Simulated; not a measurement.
# CH5ClMoN2O: single points with varied inputs, part 2 of 2

Gaussian basis; the settings change from run to run. The steps go on from the part before.

### Step 6. revPBE/cc-pVTZ-DK

Set apart from the defaults: high accuracy, the search for lower states set to off.

in.yaml reads:

```yaml
crystal:
  periodic: [false, false, false]
  atoms:
    - {symbol: C, position_ang: [-0.688344, -1.309944, -1.426706]}
    - {symbol: N, position_ang: [-0.532582, -0.376439, -0.370181]}
    - {symbol: Mo, position_ang: [0.165588, 1.045963, 0.302838]}
    - {symbol: N, position_ang: [0.955061, 0.485479, 1.968509]}
    - {symbol: O, position_ang: [1.336996, 1.647854, -0.739880]}
    - {symbol: Cl, position_ang: [-1.497806, 2.586014, 0.609070]}
    - {symbol: H, position_ang: [0.008108, -1.113452, -2.249198]}
    - {symbol: H, position_ang: [-1.712973, -1.267154, -1.810306]}
    - {symbol: H, position_ang: [-0.515542, -2.324063, -1.051288]}
    - {symbol: H, position_ang: [1.733739, 0.979653, 2.381098]}
    - {symbol: H, position_ang: [0.813254, -0.410912, 2.406744]}
basis:
  gaussian: {orbitals: cc-pVTZ-DK}
hamiltonian: {xc: {name: revPBE}}
accuracy: high
scf: {lower_state_search: off}
output: {forces: true}
```

The run is started by

```console
> dft run in.yaml --threads 4 --pin off --events-out ev --progress --plain --max-ram 11315MiB
```

Output, cut to the lines that bear on the results:

```text
Functional definition: revPBE
  name "revPBE"
  cite "Zhang & Yang, Phys. Rev. Lett. 80, 890 (1998) doi:10.1103/PhysRevLett.80.890"
  cite "Perdew, Burke & Ernzerhof, Phys. Rev. Lett. 77, 3865 (1996) doi:10.1103/PhysRevLett.77.3865"
[...]
5340 factors; integrals over basis functions are off by at most 1.8e-8 eV
[...]
mean field -128872.71599391 eV, -4735.9849597120 hartree, gradient 7.7e-8 eV, S^2 0.000000; 0 other end points of the search recorded, 0 dependent functions left out
[...]
reference -128872.71600279 eV, -4735.9849600383 hartree; 46, 46 occupied and 255, 255 virtual orbitals, 5340 factors
Total energy: -128872.71600279 eV, -4735.9849600383 hartree
Relativity: scalar
Atom 0 at    -0.688344    -1.309944    -1.426706 Å, force    -0.037411    -0.145150    -0.155227 eV/Å
Atom 1 at    -0.532582    -0.376439    -0.370181 Å, force    -0.474404    -0.771516    -0.130131 eV/Å
Atom 2 at     0.165588     1.045963     0.302838 Å, force    -0.472967     0.498355     0.761456 eV/Å
Atom 3 at     0.955061     0.485479     1.968509 Å, force     0.075106    -0.069676     0.331089 eV/Å
Atom 4 at     1.336996     1.647854    -0.739880 Å, force     1.093759     0.557552    -0.968596 eV/Å
Atom 5 at    -1.497806     2.586014     0.609070 Å, force    -0.399303     0.376935     0.077290 eV/Å
Atom 6 at     0.008108    -1.113452    -2.249198 Å, force     0.158430     0.015198    -0.226641 eV/Å
Atom 7 at    -1.712973    -1.267154    -1.810306 Å, force    -0.244171    -0.022361    -0.122725 eV/Å
Atom 8 at    -0.515542    -2.324063    -1.051288 Å, force     0.035030    -0.266570     0.055902 eV/Å
Atom 9 at     1.733739     0.979653     2.381098 Å, force     0.289317     0.152870     0.182837 eV/Å
Atom 10 at     0.813254    -0.410912     2.406744 Å, force    -0.023386    -0.325636     0.194745 eV/Å
Dipole moment:     0.169577    -0.696425     0.226795 e Å
Checks for a lower state left out: stability, starts, cluster_reference, orbital_swaps, neighbouring_geometries, increment
```

Run time: 47 s. Hardware: 4 threads of Arm Neoverse V1, shared host; peak memory 2.2 GiB.

Largest force 1.564 eV/Å, dipole 3.61 D.

### Step 7. CCSD/def2-SVP

This run has high accuracy.

in.yaml: that of step 6 with these lines changed.

```diff
@@ -15,6 +15,5 @@
 basis:
-  gaussian: {orbitals: cc-pVTZ-DK}
-hamiltonian: {xc: {name: revPBE}}
+  gaussian: {orbitals: def2-SVP}
+hamiltonian: {xc: {name: HF}}
+correlation: {method: ccsd}
 accuracy: high
-scf: {lower_state_search: off}
-output: {forces: true}
```

Same command.

Output, cut to the lines that bear on the results:

```text
Functional definition: HF
  name "HF"
  cite "Fock, Z. Phys. 61, 126 (1930) doi:10.1007/BF01340294"
  parent pbe
[...]
3039 factors; integrals over basis functions are off by at most 1.0e-8 eV
[...]
mean field -20443.54754470 eV, -751.2865151336 hartree, gradient 5.7e-8 eV, S^2 0.000000; 0 other end points of the search recorded, 0 dependent functions left out; unrestricted orbitals would lower it
[...]
9 core orbitals not correlated: weight in the atoms' cores, before any rotation towards them, 1.000 or more for the frozen orbitals, at most 0.000 for the correlated occupied ones
reference -20443.54754470 eV, -751.2865151336 hartree; 23, 23 occupied and 98, 98 virtual orbitals, 3039 factors
second order -34.78323468 eV of doubles, -0.00000000 eV of singles
cycle   1  -31.06611320 eV  change     3.7e0 eV  update   3.2e-1
[...]
cycle  27  -33.49971347 eV  change  -3.7e-10 eV  update   3.2e-9
WARN: the results are in doubt because among natural orbitals full CI differs from the method by -0.180 eV
Total energy: -20477.04725817 eV, -752.5176068967 hartree
In doubt: among natural orbitals full CI differs from the method by -0.180 eV
```

Wall time 55 s (4 threads of Arm Neoverse V1, shared host); peak memory 1.8 GiB.

T1 0.021. The log holds a warning on this run.

### Step 8. revPBE/def2-mTZVP

This run has atoms shaken by 0.08 Å, D3(BJ) dispersion.

in.yaml reads:

```yaml
crystal:
  periodic: [false, false, false]
  atoms:
    - {symbol: C, position_ang: [-0.806473, -1.181495, -1.374283]}
    - {symbol: N, position_ang: [-0.599868, -0.525436, -0.425932]}
    - {symbol: Mo, position_ang: [0.250555, 1.188183, 0.284107]}
    - {symbol: N, position_ang: [0.902602, 0.559394, 1.918399]}
    - {symbol: O, position_ang: [1.196762, 1.526526, -0.686065]}
    - {symbol: Cl, position_ang: [-1.401534, 2.518739, 0.658500]}
    - {symbol: H, position_ang: [-0.004488, -1.078385, -2.343923]}
    - {symbol: H, position_ang: [-1.681640, -1.238364, -1.746510]}
    - {symbol: H, position_ang: [-0.396240, -2.185796, -1.215497]}
    - {symbol: H, position_ang: [1.661427, 1.007238, 2.391423]}
    - {symbol: H, position_ang: [0.768647, -0.483155, 2.470479]}
basis:
  gaussian: {orbitals: def2-mTZVP}
hamiltonian: {xc: {name: revPBE}, dispersion: d3bj}
output: {forces: true}
```

Same command.

Output, cut to the lines that bear on the results:

```text
Functional definition: revPBE
  name "revPBE"
  cite "Zhang & Yang, Phys. Rev. Lett. 80, 890 (1998) doi:10.1103/PhysRevLett.80.890"
  cite "Perdew, Burke & Ernzerhof, Phys. Rev. Lett. 77, 3865 (1996) doi:10.1103/PhysRevLett.77.3865"
[...]
1356 factors; their error is unknown
[...]
mean field -20519.92389113 eV, -754.0932940949 hartree, gradient 2.0e-5 eV, S^2 0.000000; 0 other end points of the search recorded, 0 dependent functions left out
[...]
reference -20519.92397722 eV, -754.0932972587 hartree; 32, 32 occupied and 119, 119 virtual orbitals, 1356 factors
Total energy: -20520.65030401 eV, -754.1199892761 hartree
Atom 0 at    -0.806473    -1.181495    -1.374283 Å, force     6.604444    -7.658260   -10.747714 eV/Å
Atom 1 at    -0.599868    -0.525436    -0.425932 Å, force     3.285834    12.906478    14.277080 eV/Å
Atom 2 at     0.250555     1.188183     0.284107 Å, force   -23.557384   -15.148557    18.247128 eV/Å
Atom 3 at     0.902602     0.559394     1.918399 Å, force     0.653035    -4.461233     4.479724 eV/Å
Atom 4 at     1.196762     1.526526    -0.686065 Å, force    23.099007     9.135662   -23.017631 eV/Å
Atom 5 at    -1.401534     2.518739     0.658500 Å, force    -2.857180     2.978319     0.442417 eV/Å
Atom 6 at    -0.004488    -1.078385    -2.343923 Å, force    -1.130767     0.447890     0.476232 eV/Å
Atom 7 at    -1.681640    -1.238364    -1.746510 Å, force    -6.979330    -0.646522    -2.927787 eV/Å
Atom 8 at    -0.396240    -2.185796    -1.215497 Å, force    -0.373760    -1.475743     0.308391 eV/Å
Atom 9 at     1.661427     1.007238     2.391423 Å, force     0.960926     0.402386     0.568435 eV/Å
Atom 10 at     0.768647    -0.483155     2.470479 Å, force     0.295176     3.519581    -2.106274 eV/Å
Dipole moment:     0.461786    -0.232650     0.173425 e Å
```

Wall time 2.6 s (4 threads of Arm Neoverse V1, shared host).

Largest force 33.865 eV/Å, dipole 2.62 D.

### Step 9. r2SCAN/def2-TZVPP

This run has D3(BJ) dispersion, the search for lower states set to off.

in.yaml reads:

```yaml
crystal:
  periodic: [false, false, false]
  atoms:
    - {symbol: C, position_ang: [-0.688344, -1.309944, -1.426706]}
    - {symbol: N, position_ang: [-0.532582, -0.376439, -0.370181]}
    - {symbol: Mo, position_ang: [0.165588, 1.045963, 0.302838]}
    - {symbol: N, position_ang: [0.955061, 0.485479, 1.968509]}
    - {symbol: O, position_ang: [1.336996, 1.647854, -0.739880]}
    - {symbol: Cl, position_ang: [-1.497806, 2.586014, 0.609070]}
    - {symbol: H, position_ang: [0.008108, -1.113452, -2.249198]}
    - {symbol: H, position_ang: [-1.712973, -1.267154, -1.810306]}
    - {symbol: H, position_ang: [-0.515542, -2.324063, -1.051288]}
    - {symbol: H, position_ang: [1.733739, 0.979653, 2.381098]}
    - {symbol: H, position_ang: [0.813254, -0.410912, 2.406744]}
basis:
  gaussian: {orbitals: def2-TZVPP}
hamiltonian: {xc: {name: r2SCAN}, dispersion: d3bj}
scf: {lower_state_search: off}
```

Same command.

Output, cut to the lines that bear on the results:

```text
Warning: the engine holds no damping parameters fitted to this dispersion correction and functional, so the run takes those fitted to r2scan beside the three-body term, which d3bj leaves out (hamiltonian.dispersion, under Limitations)
Functional definition: r2SCAN
  name "r2SCAN"
  cite "Furness, Kaplan, Ning, Perdew & Sun, J. Phys. Chem. Lett. 11, 8208 (2020) doi:10.1021/acs.jpclett.0c02405"
  cite "Furness, Kaplan, Ning, Perdew & Sun, J. Phys. Chem. Lett. 11, 9248 (2020) doi:10.1021/acs.jpclett.0c03077"
  parent r2scan
[...]
1529 factors; their error is unknown
[...]
mean field -20529.06563321 eV, -754.4292469200 hartree, gradient 4.8e-6 eV, S^2 0.000000; 0 other end points of the search recorded, 0 dependent functions left out
reference -20529.06565481 eV, -754.4292477139 hartree; 32, 32 occupied and 260, 260 virtual orbitals, 1529 factors
Total energy: -20529.15452403 eV, -754.4325135976 hartree
Checks for a lower state left out: stability, starts, cluster_reference, orbital_swaps, neighbouring_geometries, increment
```

Run time: 4.6 s. Hardware: 4 threads of Arm Neoverse V1, shared host.

### Step 10. BLYP/def2-mTZVPP

This run has D3(BJ) dispersion, the search for lower states set to light.

in.yaml: that of step 9 with these lines changed.

```diff
@@ -15,4 +15,5 @@
 basis:
-  gaussian: {orbitals: def2-TZVPP}
-hamiltonian: {xc: {name: r2SCAN}, dispersion: d3bj}
-scf: {lower_state_search: off}
+  gaussian: {orbitals: def2-mTZVPP}
+hamiltonian: {xc: {name: BLYP}, dispersion: d3bj}
+scf: {lower_state_search: light}
+output: {forces: true}
```

Launched as before.

Output, cut to the lines that bear on the results:

```text
Functional definition: BLYP
  name "BLYP"
  cite "Becke, Phys. Rev. A 38, 3098 (1988) doi:10.1103/PhysRevA.38.3098"
  cite "Lee, Yang & Parr, Phys. Rev. B 37, 785 (1988) doi:10.1103/PhysRevB.37.785"
[...]
1490 factors; their error is unknown
[...]
mean field -20528.95424981 eV, -754.4251536556 hartree, gradient 1.3e-5 eV, S^2 0.000000; 0 other end points of the search recorded, 0 dependent functions left out
[...]
reference -20528.95469578 eV, -754.4251700447 hartree; 32, 32 occupied and 144, 144 virtual orbitals, 1490 factors
Total energy: -20529.62964055 eV, -754.4499738074 hartree
Atom 0 at    -0.688344    -1.309944    -1.426706 Å, force    -0.021603    -0.210924    -0.264852 eV/Å
Atom 1 at    -0.532582    -0.376439    -0.370181 Å, force    -0.905081    -1.550309    -0.405558 eV/Å
Atom 2 at     0.165588     1.045963     0.302838 Å, force    -0.939800     0.674857     1.520042 eV/Å
Atom 3 at     0.955061     0.485479     1.968509 Å, force     0.239447    -0.171001     0.672444 eV/Å
Atom 4 at     1.336996     1.647854    -0.739880 Å, force     2.038754     1.026221    -1.801710 eV/Å
Atom 5 at    -1.497806     2.586014     0.609070 Å, force    -0.674976     0.632811     0.122669 eV/Å
Atom 6 at     0.008108    -1.113452    -2.249198 Å, force     0.150527     0.027060    -0.198340 eV/Å
Atom 7 at    -1.712973    -1.267154    -1.810306 Å, force    -0.217713    -0.006083    -0.103069 eV/Å
Atom 8 at    -0.515542    -2.324063    -1.051288 Å, force     0.036701    -0.228097     0.059975 eV/Å
Atom 9 at     1.733739     0.979653     2.381098 Å, force     0.329605     0.177514     0.196554 eV/Å
Atom 10 at     0.813254    -0.410912     2.406744 Å, force    -0.035861    -0.372049     0.201845 eV/Å
Dipole moment:     0.165340    -0.722090     0.214030 e Å
```

Run time: 3 s. Hardware: 4 threads of Arm Neoverse V1, shared host.

Largest force 2.908 eV/Å, dipole 3.70 D.

### Step 11. The runs in one table

| level | charge | multiplicity | geometry | functions | energy (eV) | time |
| --- | --- | --- | --- | --- | --- | --- |
| CAM-B3LYP/def2-mTZVP | -1 | 2 | shaken | 151 | -20521.513 | 37 s |
| B2GP-PLYP/def2-TZVPD | 0 | 1 | relaxed | 282 | -20517.583 | 2.1 min |
| B97M-V/STO-3G | 0 | 1 | relaxed | 61 | -125601.623 | 6.5 s |
| PBE-QIDH/STO-3G | -1 | 2 | relaxed | 61 | -125572.192 | 11 s |
| revPBE/cc-pVTZ-DK | 0 | 1 | relaxed | 301 | -128872.716 | 47 s |
| CCSD/def2-SVP | 0 | 1 | relaxed | 130 | -20477.047 | 55 s |
| revPBE/def2-mTZVP | 0 | 1 | shaken | 151 | -20520.650 | 2.6 s |
| r2SCAN/def2-TZVPP | 0 | 1 | relaxed | 292 | -20529.155 | 4.6 s |
| BLYP/def2-mTZVPP | 0 | 1 | relaxed | 176 | -20529.630 | 3 s |

### Step 12. Outcome

This closing draws on all 2 parts.

| quantity | value |
| --- | --- |
| runs | 9 |
| quickest | revPBE/def2-mTZVP, 2.6 s |
| slowest | B2GP-PLYP/def2-TZVPD, 2.1 min |
| spread of total energies, same state and geometry | 108395.7 eV |
| dipole, same state and geometry | 3.61 to 4.04 D |

What this shows: Run time spans a factor of 49, from revPBE/def2-mTZVP to B2GP-PLYP/def2-TZVPD. The jobs differ in tasks and options as well as level. The totals spread over 108396 eV; they can't be compared across methods or bases. Some of these runs are scalar-relativistic and others not, which shifts the totals of all-electron atoms past neon by several eV an atom and more; core potentials, where a basis has them, take the core out of the total altogether. At the PBE0-D4/def2-TZVP geometry and in the same state, the sound runs without point charges leave forces up to 3.23 eV/Å (B97M-V/STO-3G), against 33.9 eV/Å where the atoms were moved. At that geometry and state the dipole changes by 12 % between the lowest and highest value.
